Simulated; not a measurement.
# CHClGa (sextet): correlated methods under varied settings, part 2 of 2

Gaussian basis; the settings change from run to run. The steps go on from the part before.

### Step 6. MRCISD+Q(relaxed)(7,6)/STO-3G

in.yaml reads:

```yaml
crystal:
  periodic: [false, false, false]
  atoms:
    - {symbol: C, position_ang: [0.000000, -0.932795, 1.886850]}
    - {symbol: Ga, position_ang: [0.000000, 0.371055, 0.454194]}
    - {symbol: Cl, position_ang: [0.000000, -0.357987, -1.596247]}
    - {symbol: H, position_ang: [0.000000, -1.960282, 2.243752]}
basis:
  gaussian: {orbitals: STO-3G, fitting: {mean_field: def2-universal-jkfit}}
magnetization: {spin_polarized: false, initial_magnetization: 5}
correlation: {method: fic_mrcisd_q_relaxed, electrons: all, active_space: {window: {electrons: 7, orbitals: 6}, states: [{multiplicity: 6, weights: [1, 1, 1]}], root: 0}}
scf: {lower_state_search: light}
```

Launch:

```console
$ dft run in.yaml --threads 1 --pin off --events-out ev --progress --plain --max-ram 2393MiB
```

Standard output:

```text
Functional definition: HF
  name "HF"
  cite "Fock, Z. Phys. 61, 126 (1930) doi:10.1007/BF01340294"
  parent pbe
  exchange = exact_x
  correlation = 0
487 factors; integrals over basis functions are off by at most 1.6e-2 eV
mean field evaluation 1: about -65109.2630 eV, gradient 6.1e1 eV
mean field evaluation 2: about -65099.8647 eV, gradient 4.6e1 eV
mean field evaluation 4: about -65128.0869 eV, gradient 1.0e1 eV
mean field evaluation 8: about -65128.7641 eV, gradient 3.2e0 eV
mean field evaluation 16: about -65128.9094 eV, gradient 1.7e-1 eV
mean field evaluation 32: about -65128.9674 eV, gradient 7.6e-4 eV
mean field evaluation 64: about -65124.2440 eV, gradient 6.9e0 eV
mean field evaluation 96: about -65128.9612 eV, gradient 3.9e-2 eV
mean field -65128.96743291 eV, -2393.4454071599 hartree, gradient 2.5e-6 eV, S^2 8.750000; 11 other end points of the search recorded, 0 dependent functions left out
reference -65128.96743291 eV, -2393.4454071599 hartree; 30, 25 occupied and 3, 8 virtual orbitals, 487 factors
state -65128.23000560 eV, -2393.4183072058 hartree
state -65124.19442910 eV, -2393.2700025049 hartree
state -65122.42904735 eV, -2393.2051259225 hartree
contracted CI cycle   1: correlation 0.00000000 eV, 0.0000000000 hartree, residual 8.86e0 eV
contracted CI cycle   2: correlation -2.28642347 eV, -0.0840245129 hartree, residual 2.05e0 eV
contracted CI cycle   3: correlation -2.39580947 eV, -0.0880443742 hartree, residual 5.97e-1 eV
contracted CI cycle   4: correlation -2.40613229 eV, -0.0884237308 hartree, residual 2.22e-1 eV
contracted CI cycle   5: correlation -2.40785142 eV, -0.0884869077 hartree, residual 1.17e-1 eV
contracted CI cycle   6: correlation -2.40834858 eV, -0.0885051777 hartree, residual 6.82e-2 eV
contracted CI cycle   7: correlation -2.40852997 eV, -0.0885118437 hartree, residual 4.68e-2 eV
contracted CI cycle   8: correlation -2.40864747 eV, -0.0885161620 hartree, residual 3.83e-2 eV
contracted CI cycle   9: correlation -2.40870707 eV, -0.0885183523 hartree, residual 2.77e-2 eV
contracted CI cycle  10: correlation -2.40874828 eV, -0.0885198665 hartree, residual 2.49e-2 eV
contracted CI cycle  11: correlation -2.40878461 eV, -0.0885212018 hartree, residual 2.51e-2 eV
contracted CI cycle  12: correlation -2.40880353 eV, -0.0885218969 hartree, residual 1.57e-2 eV
contracted CI cycle  13: correlation -2.40880986 eV, -0.0885221296 hartree, residual 9.68e-3 eV
contracted CI cycle  14: correlation -2.40881207 eV, -0.0885222107 hartree, residual 6.71e-3 eV
contracted CI cycle  15: correlation -2.40881296 eV, -0.0885222434 hartree, residual 3.50e-3 eV
state -65128.23000560 eV, -2393.4183072058 hartree; corrected -65130.91431537 eV, -2393.5169537706 hartree
contracted CI cycle   1: correlation 0.00000000 eV, 0.0000000000 hartree, residual 8.65e0 eV
contracted CI cycle   2: correlation -1.84331418 eV, -0.0677405467 hartree, residual 2.28e0 eV
contracted CI cycle   3: correlation -1.98902099 eV, -0.0730951730 hartree, residual 7.83e-1 eV
contracted CI cycle   4: correlation -2.00983311 eV, -0.0738600045 hartree, residual 5.57e-1 eV
contracted CI cycle   5: correlation -2.01738271 eV, -0.0741374473 hartree, residual 3.72e-1 eV
contracted CI cycle   6: correlation -2.01705992 eV, -0.0741255849 hartree, residual 2.95e-1 eV
contracted CI cycle   7: correlation -2.02288383 eV, -0.0743396096 hartree, residual 4.96e-1 eV
contracted CI cycle   8: correlation -2.04819094 eV, -0.0752696287 hartree, residual 9.85e-1 eV
contracted CI cycle   9: correlation -1.99124811 eV, -0.0731770182 hartree, residual 8.89e-1 eV
contracted CI cycle  10: correlation -2.00629035 eV, -0.0737298104 hartree, residual 2.75e-1 eV
contracted CI cycle  11: correlation -2.00887246 eV, -0.0738247011 hartree, residual 1.50e-1 eV
contracted CI cycle  12: correlation -2.00977371 eV, -0.0738578217 hartree, residual 1.23e-1 eV
contracted CI cycle  13: correlation -2.01014952 eV, -0.0738716322 hartree, residual 8.06e-2 eV
contracted CI cycle  14: correlation -2.01109855 eV, -0.0739065086 hartree, residual 3.69e-1 eV
contracted CI cycle  15: correlation -2.01037977 eV, -0.0738800938 hartree, residual 2.15e-1 eV
contracted CI cycle  16: correlation -2.01056876 eV, -0.0738870392 hartree, residual 5.96e-2 eV
contracted CI cycle  17: correlation -2.01082241 eV, -0.0738963607 hartree, residual 8.62e-2 eV
contracted CI cycle  18: correlation -2.01179555 eV, -0.0739321229 hartree, residual 2.45e-1 eV
contracted CI cycle  19: correlation -2.00944389 eV, -0.0738457011 hartree, residual 2.09e-1 eV
contracted CI cycle  20: correlation -2.01028575 eV, -0.0738766388 hartree, residual 8.09e-2 eV
contracted CI cycle  21: correlation -2.01048732 eV, -0.0738840461 hartree, residual 4.78e-2 eV
contracted CI cycle  22: correlation -2.01055524 eV, -0.0738865424 hartree, residual 2.90e-2 eV
contracted CI cycle  23: correlation -2.01056981 eV, -0.0738870776 hartree, residual 2.09e-2 eV
contracted CI cycle  24: correlation -2.01060032 eV, -0.0738881988 hartree, residual 4.87e-2 eV
contracted CI cycle  25: correlation -2.01058150 eV, -0.0738875074 hartree, residual 9.74e-3 eV
contracted CI cycle  26: correlation -2.01058483 eV, -0.0738876298 hartree, residual 1.09e-2 eV
contracted CI cycle  27: correlation -2.01058915 eV, -0.0738877883 hartree, residual 9.65e-3 eV
contracted CI cycle  28: correlation -2.01059431 eV, -0.0738879780 hartree, residual 1.42e-2 eV
contracted CI cycle  29: correlation -2.01067561 eV, -0.0738909659 hartree, residual 1.56e-1 eV
contracted CI cycle  30: correlation -2.01057916 eV, -0.0738874214 hartree, residual 1.48e-2 eV
contracted CI cycle  31: correlation -2.01058374 eV, -0.0738875895 hartree, residual 7.30e-3 eV
contracted CI cycle  32: correlation -2.01058473 eV, -0.0738876261 hartree, residual 3.83e-3 eV
contracted CI cycle  33: correlation -2.01058236 eV, -0.0738875387 hartree, residual 3.36e-2 eV
contracted CI cycle  34: correlation -2.01058445 eV, -0.0738876159 hartree, residual 1.92e-2 eV
contracted CI cycle  35: correlation -2.01058567 eV, -0.0738876604 hartree, residual 1.87e-3 eV
state -65124.19442910 eV, -2393.2700025049 hartree; corrected -65126.39181531 eV, -2393.3507549587 hartree
contracted CI cycle   1: correlation 0.00000000 eV, 0.0000000000 hartree, residual 8.72e0 eV
contracted CI cycle   2: correlation -1.85793731 eV, -0.0682779368 hartree, residual 2.24e0 eV
contracted CI cycle   3: correlation -2.02265743 eV, -0.0743312894 hartree, residual 8.91e-1 eV
contracted CI cycle   4: correlation -2.05680018 eV, -0.0755860124 hartree, residual 4.63e-1 eV
contracted CI cycle   5: correlation -2.06561977 eV, -0.0759101266 hartree, residual 2.66e-1 eV
contracted CI cycle   6: correlation -2.06872963 eV, -0.0760244118 hartree, residual 1.78e-1 eV
contracted CI cycle   7: correlation -2.07063832 eV, -0.0760945548 hartree, residual 1.61e-1 eV
contracted CI cycle   8: correlation -2.07164094 eV, -0.0761314002 hartree, residual 1.25e-1 eV
contracted CI cycle   9: correlation -2.07292807 eV, -0.0761787014 hartree, residual 2.34e-1 eV
contracted CI cycle  10: correlation -2.06731944 eV, -0.0759725880 hartree, residual 6.35e-1 eV
contracted CI cycle  11: correlation -2.07073564 eV, -0.0760981313 hartree, residual 1.52e-1 eV
contracted CI cycle  12: correlation -2.07124943 eV, -0.0761170125 hartree, residual 9.02e-2 eV
contracted CI cycle  13: correlation -2.07159079 eV, -0.0761295572 hartree, residual 9.24e-2 eV
contracted CI cycle  14: correlation -2.07197644 eV, -0.0761437299 hartree, residual 9.66e-2 eV
contracted CI cycle  15: correlation -2.07231854 eV, -0.0761563015 hartree, residual 7.94e-2 eV
contracted CI cycle  16: correlation -2.07256516 eV, -0.0761653647 hartree, residual 7.42e-2 eV
contracted CI cycle  17: correlation -2.07280202 eV, -0.0761740694 hartree, residual 8.60e-2 eV
contracted CI cycle  18: correlation -2.07313974 eV, -0.0761864801 hartree, residual 9.99e-2 eV
contracted CI cycle  19: correlation -2.07366148 eV, -0.0762056538 hartree, residual 1.27e-1 eV
contracted CI cycle  20: correlation -2.07456800 eV, -0.0762389679 hartree, residual 1.77e-1 eV
contracted CI cycle  21: correlation -2.06696630 eV, -0.0759596104 hartree, residual 1.01e0 eV
contracted CI cycle  22: correlation -2.07325048 eV, -0.0761905500 hartree, residual 1.41e-1 eV
contracted CI cycle  23: correlation -2.07371450 eV, -0.0762076021 hartree, residual 8.06e-2 eV
contracted CI cycle  24: correlation -2.07388513 eV, -0.0762138730 hartree, residual 5.33e-2 eV
contracted CI cycle  25: correlation -2.07397987 eV, -0.0762173546 hartree, residual 4.47e-2 eV
contracted CI cycle  26: correlation -2.07410856 eV, -0.0762220836 hartree, residual 8.25e-2 eV
contracted CI cycle  27: correlation -2.07353620 eV, -0.0762010499 hartree, residual 1.81e-1 eV
contracted CI cycle  28: correlation -2.07386218 eV, -0.0762130293 hartree, residual 4.53e-2 eV
contracted CI cycle  29: correlation -2.07391028 eV, -0.0762147969 hartree, residual 3.01e-2 eV
contracted CI cycle  30: correlation -2.07393310 eV, -0.0762156355 hartree, residual 2.26e-2 eV
contracted CI cycle  31: correlation -2.07395045 eV, -0.0762162734 hartree, residual 2.16e-2 eV
contracted CI cycle  32: correlation -2.07398150 eV, -0.0762174143 hartree, residual 4.17e-2 eV
contracted CI cycle  33: correlation -2.07385326 eV, -0.0762127017 hartree, residual 8.64e-2 eV
contracted CI cycle  34: correlation -2.07392578 eV, -0.0762153668 hartree, residual 2.18e-2 eV
contracted CI cycle  35: correlation -2.07393667 eV, -0.0762157668 hartree, residual 1.45e-2 eV
contracted CI cycle  36: correlation -2.07394323 eV, -0.0762160081 hartree, residual 1.32e-2 eV
contracted CI cycle  37: correlation -2.07395080 eV, -0.0762162861 hartree, residual 1.71e-2 eV
contracted CI cycle  38: correlation -2.07396931 eV, -0.0762169663 hartree, residual 3.20e-2 eV
contracted CI cycle  39: correlation -2.07388037 eV, -0.0762136979 hartree, residual 7.62e-2 eV
contracted CI cycle  40: correlation -2.07393590 eV, -0.0762157386 hartree, residual 1.85e-2 eV
contracted CI cycle  41: correlation -2.07394598 eV, -0.0762161090 hartree, residual 1.50e-2 eV
contracted CI cycle  42: correlation -2.07395438 eV, -0.0762164177 hartree, residual 1.54e-2 eV
contracted CI cycle  43: correlation -2.07396419 eV, -0.0762167782 hartree, residual 1.63e-2 eV
contracted CI cycle  44: correlation -2.07397608 eV, -0.0762172153 hartree, residual 1.97e-2 eV
contracted CI cycle  45: correlation -2.07401482 eV, -0.0762186388 hartree, residual 5.65e-2 eV
contracted CI cycle  46: correlation -2.07394430 eV, -0.0762160473 hartree, residual 3.42e-2 eV
contracted CI cycle  47: correlation -2.07396172 eV, -0.0762166874 hartree, residual 1.56e-2 eV
contracted CI cycle  48: correlation -2.07396731 eV, -0.0762168928 hartree, residual 1.16e-2 eV
contracted CI cycle  49: correlation -2.07397177 eV, -0.0762170568 hartree, residual 1.08e-2 eV
contracted CI cycle  50: correlation -2.07397541 eV, -0.0762171905 hartree, residual 9.81e-3 eV
contracted CI cycle  51: correlation -2.07398036 eV, -0.0762173723 hartree, residual 1.45e-2 eV
contracted CI cycle  52: correlation -2.07389448 eV, -0.0762142165 hartree, residual 1.74e-1 eV
contracted CI cycle  53: correlation -2.07397074 eV, -0.0762170191 hartree, residual 1.29e-2 eV
contracted CI cycle  54: correlation -2.07397393 eV, -0.0762171360 hartree, residual 6.93e-3 eV
contracted CI cycle  55: correlation -2.07397498 eV, -0.0762171747 hartree, residual 4.50e-3 eV
contracted CI cycle  56: correlation -2.07397558 eV, -0.0762171967 hartree, residual 4.02e-3 eV
contracted CI cycle  57: correlation -2.07397627 eV, -0.0762172223 hartree, residual 5.05e-3 eV
contracted CI cycle  58: correlation -2.07403736 eV, -0.0762194673 hartree, residual 3.57e-1 eV
contracted CI cycle  59: correlation -2.07397487 eV, -0.0762171707 hartree, residual 5.11e-3 eV
contracted CI cycle  60: correlation -2.07397530 eV, -0.0762171864 hartree, residual 2.29e-3 eV
contracted CI cycle  61: correlation -2.07397543 eV, -0.0762171913 hartree, residual 1.67e-3 eV
contracted CI cycle  62: correlation -2.07397552 eV, -0.0762171947 hartree, residual 1.64e-3 eV
contracted CI cycle  63: correlation -2.07397571 eV, -0.0762172016 hartree, residual 3.27e-3 eV
contracted CI cycle  64: correlation -2.07397497 eV, -0.0762171745 hartree, residual 6.72e-3 eV
contracted CI cycle  65: correlation -2.07397537 eV, -0.0762171890 hartree, residual 1.91e-3 eV
contracted CI cycle  66: correlation -2.07397544 eV, -0.0762171918 hartree, residual 1.27e-3 eV
contracted CI cycle  67: correlation -2.07397549 eV, -0.0762171936 hartree, residual 1.24e-3 eV
contracted CI cycle  68: correlation -2.07397555 eV, -0.0762171958 hartree, residual 1.39e-3 eV
contracted CI cycle  69: correlation -2.07397566 eV, -0.0762171998 hartree, residual 2.37e-3 eV
contracted CI cycle  70: correlation -2.07397385 eV, -0.0762171331 hartree, residual 2.40e-2 eV
contracted CI cycle  71: correlation -2.07397542 eV, -0.0762171910 hartree, residual 2.10e-3 eV
contracted CI cycle  72: correlation -2.07397552 eV, -0.0762171947 hartree, residual 1.44e-3 eV
contracted CI cycle  73: correlation -2.07397558 eV, -0.0762171968 hartree, residual 1.17e-3 eV
contracted CI cycle  74: correlation -2.07397562 eV, -0.0762171983 hartree, residual 1.07e-3 eV
contracted CI cycle  75: correlation -2.07397567 eV, -0.0762172000 hartree, residual 1.34e-3 eV
contracted CI cycle  76: correlation -2.07397585 eV, -0.0762172068 hartree, residual 4.29e-3 eV
contracted CI cycle  77: correlation -2.07397547 eV, -0.0762171927 hartree, residual 2.94e-3 eV
contracted CI cycle  78: correlation -2.07397559 eV, -0.0762171972 hartree, residual 1.28e-3 eV
contracted CI cycle  79: correlation -2.07397563 eV, -0.0762171988 hartree, residual 1.05e-3 eV
contracted CI cycle  80: correlation -2.07397567 eV, -0.0762172002 hartree, residual 1.07e-3 eV
contracted CI cycle  81: correlation -2.07397572 eV, -0.0762172018 hartree, residual 1.06e-3 eV
contracted CI cycle  82: correlation -2.07397576 eV, -0.0762172034 hartree, residual 1.33e-3 eV
contracted CI cycle  83: correlation -2.07397605 eV, -0.0762172142 hartree, residual 7.96e-3 eV
contracted CI cycle  84: correlation -2.07397567 eV, -0.0762171999 hartree, residual 1.58e-3 eV
contracted CI cycle  85: correlation -2.07397570 eV, -0.0762172013 hartree, residual 7.04e-4 eV
contracted CI cycle  86: correlation -2.07397571 eV, -0.0762172017 hartree, residual 4.75e-4 eV
contracted CI cycle  87: correlation -2.07397572 eV, -0.0762172020 hartree, residual 4.72e-4 eV
contracted CI cycle  88: correlation -2.07397573 eV, -0.0762172023 hartree, residual 6.50e-4 eV
contracted CI cycle  89: correlation -2.07397582 eV, -0.0762172057 hartree, residual 4.19e-3 eV
contracted CI cycle  90: correlation -2.07397570 eV, -0.0762172013 hartree, residual 8.45e-4 eV
contracted CI cycle  91: correlation -2.07397572 eV, -0.0762172018 hartree, residual 4.88e-4 eV
contracted CI cycle  92: correlation -2.07397572 eV, -0.0762172021 hartree, residual 3.60e-4 eV
contracted CI cycle  93: correlation -2.07397573 eV, -0.0762172022 hartree, residual 2.61e-4 eV
contracted CI cycle  94: correlation -2.07397573 eV, -0.0762172023 hartree, residual 3.03e-4 eV
contracted CI cycle  95: correlation -2.07397574 eV, -0.0762172026 hartree, residual 1.01e-3 eV
contracted CI cycle  96: correlation -2.07397572 eV, -0.0762172019 hartree, residual 5.94e-4 eV
contracted CI cycle  97: correlation -2.07397573 eV, -0.0762172021 hartree, residual 2.69e-4 eV
state -65122.42904735 eV, -2393.2051259225 hartree; corrected -65124.78903842 eV, -2393.2918539944 hartree
Total energy: -65130.91431537 eV, -2393.5169537706 hartree
```

Run time: 10 s. Hardware: 1 thread of Arm Neoverse V2, shared host.

From the report: 4 determinants; active occupations (of the averaged states) 1.33, 1.33, 1.33, 1.00, 1.00, 1.00.

### Step 7. The runs in one table

Where basis and cores are those of an earlier UCCSDT(Q)/cc-pVDZ run (-65883.9214 eV), and the state is the same kind, the miss against it is given. † marks a result that the program doubts.

| level | correlated | functions | energy (eV) | from UCCSDT(Q) (meV) | time |
| --- | --- | --- | --- | --- | --- |
| CCSD/def2-SVP (on r2SCAN orbitals) † | outside noble gas | 69 | -65872.4204 |  | 99 s |
| HF/STO-3G |  | 33 | -65128.9527 |  | 1.6 s |
| CCSD on UHF/cc-pVDZ | valence | 64 | -65884.2708 |  | 78 s |
| HF/cc-pVDZ |  | 64 | -65876.5094 | 7412.0 | 7 s |
| MRCISD+Q(relaxed)(7,6)/STO-3G (lowest root of an average) | all | 33 | -65130.9143 |  | 10 s |

### Step 8. Outcome

What follows sums up all 2 parts.

| quantity | value |
| --- | --- |
| runs | 5 |
| quickest | HF/STO-3G, 1.6 s |
| slowest | CCSD/def2-SVP (on r2SCAN orbitals) †, 99 s |

Total energies in different bases, with other cores or another treatment of relativity can't be set against each other. CCSD/def2-SVP (on r2SCAN orbitals) † took 63 times as long as HF/STO-3G; the jobs differ in more than the method. Hartree-Fock, CASSCF and CASCI lack dynamic correlation by design.
